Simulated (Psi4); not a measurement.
**CH3Br (bromomethane): wB97X-V/cc-pVTZ**

What is the vertical singlet–triplet gap of CH3Br (bromomethane) at wB97X-V/cc-pVTZ? 

The results are computed with Psi4 1.11.

**Measured values to compare with.**

From NIST CCCBDB, for the gas: dipole moment 1.81 D.

How close the calculation comes is told below.

### Step 1. The structure to begin with

CH3Br: 5 atoms, total charge 0, spin state singlet. As SMILES, `CBr`. The coordinates come from a PBE0-D4/def2-TZVP relaxation.

Bond lengths: C1–Br2 1.933 Å, C1–H3 1.086 Å, C1–H4 1.086 Å, C1–H5 1.086 Å. Angles: Br2–C1–H3 108.0°, Br2–C1–H4 108.0°, Br2–C1–H5 108.0°, H3–C1–H4 110.9°, H3–C1–H5 110.9°, H4–C1–H5 110.9°.

### Step 2. The energy at wB97X-V/cc-pVTZ

run_ase.py

```python
import numpy as np
from ase.calculators.psi4 import Psi4
from ase import Atoms

atoms = Atoms(['C', 'Br', 'H', 'H', 'H'], positions=[
    [-0.106300, 0.123600, 0.088400],
    [1.001100, -1.164400, -0.833200],
    [0.516500, 0.973700, 0.351300],
    [-0.506300, -0.354100, 0.978000],
    [-0.905000, 0.421200, -0.584500],
])
calc = Psi4(atoms=atoms, method='wb97x-v', basis='cc-pVTZ', memory='1600MB', num_threads=1, charge=0, multiplicity=1, label='psi4-calc')
calc.psi4.set_options({'puream': True, 'e_convergence': 1e-09, 'd_convergence': 1e-08, 'scf_type': 'pk', 'dft_radial_points': 99, 'dft_spherical_points': 590})
atoms.calc = calc

print(f'energy: {atoms.get_potential_energy():.6f} eV')
```

Launch:

```
$ python run_ase.py
```

psi4-calc.dat:

```text
[...]
  Running in c1 symmetry.
[...]
  Nuclear repulsion =   89.459743213779106
[...]
  Multiplicity = 1
[...]
  Nalpha       = 22
  Nbeta        = 22
[...]
    Number of basis functions: 115
[...]
   @RKS iter   1: -2613.64955502815246   -1.59212e+00   9.41171e-03 ADIIS/DIIS
[...]
   @RKS iter  10: -2613.87831880581962   -4.54747e-13   2.53375e-09 DIIS
[...]
    Orbital Energies [Eh]
    ---------------------
    Doubly Occupied:
       1A   -482.651201     2A    -62.525858     3A    -56.331872
       4A    -56.328123     5A    -56.328123     6A    -10.326014
       7A     -8.791030     8A     -6.620791     9A     -6.608652
      10A     -6.608652    11A     -2.743150    12A     -2.739761
      13A     -2.739761    14A     -2.730251    15A     -2.730251
      16A     -0.940182    17A     -0.796480    18A     -0.557813
      19A     -0.557785    20A     -0.486557    21A     -0.380023
      22A     -0.380019
[...]
  @RKS Final Energy: -2613.87831880581962
   => Energetics <=
    Nuclear Repulsion Energy =             89.4597432137791060
    One-Electron Energy =               -3813.3718421265361940
    Two-Electron Energy =                1185.7049583594141495
    DFT Exchange-Correlation Energy =     -75.8536035540370790
    Empirical Dispersion Energy =           0.0000000000000000
    VV10 Nonlocal Energy =                  0.1824253015604302
    Total Energy =                      -2613.8783188058200722
[...]
 Multipole Moments:
 ------------------------------------------------------------------------------------
     Multipole            Electronic (a.u.)      Nuclear  (a.u.)        Total (a.u.)
 ------------------------------------------------------------------------------------
 L = 1.  Multiply by 2.5417464519 to convert [e a0] to [Debye]
 Dipole X            :          4.2495032           -4.6833051           -0.4338019
 Dipole Y            :         -4.9427111            5.4472597            0.5045485
 Dipole Z            :         -3.5368333            3.8978624            0.3610291
 Magnitude           :                                                    0.7570306
[...]
```

The script printed:

```text
energy: -71127.251954 eV
```

Run time: 2.4 min. Hardware: 1 thread of Intel Xeon Platinum 8259CL at 2.50GHz (Skylake/Cascade Lake), shared host; peak memory 1.7 GiB.

### Step 3. The triplet

input.inp

```
memory 1600 mb

molecule {
  0 3
  C
  Br 1 1.932518
  H 1 1.086124 2 107.96889
  H 1 1.086087 3 110.92702 2 118.1162
  H 1 1.085947 4 110.92842 3 -123.76017
  symmetry c1
}

set {
  basis cc-pVTZ
  reference uks
  puream true
  e_convergence 1e-09
  d_convergence 1e-08
  scf_type pk
  dft_radial_points 99
  dft_spherical_points 590
  maxiter 100
}

e = energy('wb97x-v')
print_variables()
```

Launch:

```
$ psi4 -n 1 input.inp input.out
```

input.out:

```text
[...]
  Running in c1 symmetry.
[...]
  Nuclear repulsion =   89.459743713865976
[...]
  Multiplicity = 3
[...]
  Nalpha       = 23
  Nbeta        = 21
[...]
    Number of basis functions: 115
[...]
   @UKS iter   1: -2613.39588039637101   -1.33844e+00   9.50511e-03 ADIIS/DIIS
[...]
   @UKS iter  14: -2613.65966251469263   -5.00222e-12   4.65928e-09 DIIS
[...]
   @S^2 Observed:                2.005024607E+00
[...]
    Orbital Energies [Eh]
    ---------------------
    Alpha Occupied:
       1A   -482.712243     2A    -62.584698     3A    -56.392962
       4A    -56.388192     5A    -56.385854     6A    -10.252275
       7A     -8.851738     8A     -6.684918     9A     -6.671419
      10A     -6.664658    11A     -2.806530    12A     -2.804006
      13A     -2.799013    14A     -2.789092    15A     -2.788982
      16A     -0.981684    17A     -0.805931    18A     -0.554025
      19A     -0.538219    20A     -0.525272    21A     -0.457440
      22A     -0.420738    23A     -0.167600
    Alpha Virtual:
      24A      0.130922    25A      0.180296    26A      0.184159
[...]
  @UKS Final Energy: -2613.65966251469263
   => Energetics <=
    Nuclear Repulsion Energy =             89.4597437138659757
    One-Electron Energy =               -3811.5913495633121784
    Two-Electron Energy =                1184.1494767378123925
    DFT Exchange-Correlation Energy =     -75.8599737685564577
    Empirical Dispersion Energy =           0.0000000000000000
    VV10 Nonlocal Energy =                  0.1824403654972977
    Total Energy =                      -2613.6596625146930819
[...]
 Multipole Moments:
 ------------------------------------------------------------------------------------
     Multipole            Electronic (a.u.)      Nuclear  (a.u.)        Total (a.u.)
 ------------------------------------------------------------------------------------
 L = 1.  Multiply by 2.5417464519 to convert [e a0] to [Debye]
 Dipole X            :         -0.0140905           -0.0002055           -0.0142959
 Dipole Y            :          0.0098659            0.0001408            0.0100067
 Dipole Z            :          8.0597531           -8.1730850           -0.1133319
 Magnitude           :                                                    0.1146675
[...]
```

Wall time 3.2 min (1 thread of Intel Xeon Platinum 8259CL at 2.50GHz (Skylake/Cascade Lake), shared host); peak memory 1.6 GiB.

### Step 4. Results

Level: wB97X-V/cc-pVTZ.

| quantity | value |
| --- | --- |
| singlet: total energy | -2613.87832 Eh |
| singlet: dipole moment | 1.92 D |
| singlet: HOMO energy | -10.34 eV |
| singlet: LUMO energy | 2.18 eV |
| singlet: HOMO–LUMO gap | 12.52 eV |
| triplet: total energy | -2613.65966 Eh |
| triplet: dipole moment | 0.29 D |
| triplet: HOMO energy (highest over α and β) | -4.56 eV |
| triplet: LUMO energy (lowest over α and β) | -3.75 eV |
| triplet: ⟨S²⟩ | 2.005 |
| vertical energy of the triplet above the singlet | 5.950 eV |

At this shape the triplet lies 5.95 eV (137 kcal/mol) above the singlet. At wB97X-V/cc-pVTZ: The measured dipole moment is 1.81 D (NIST CCCBDB); the computed value is 0.11 D (6 %) too high.
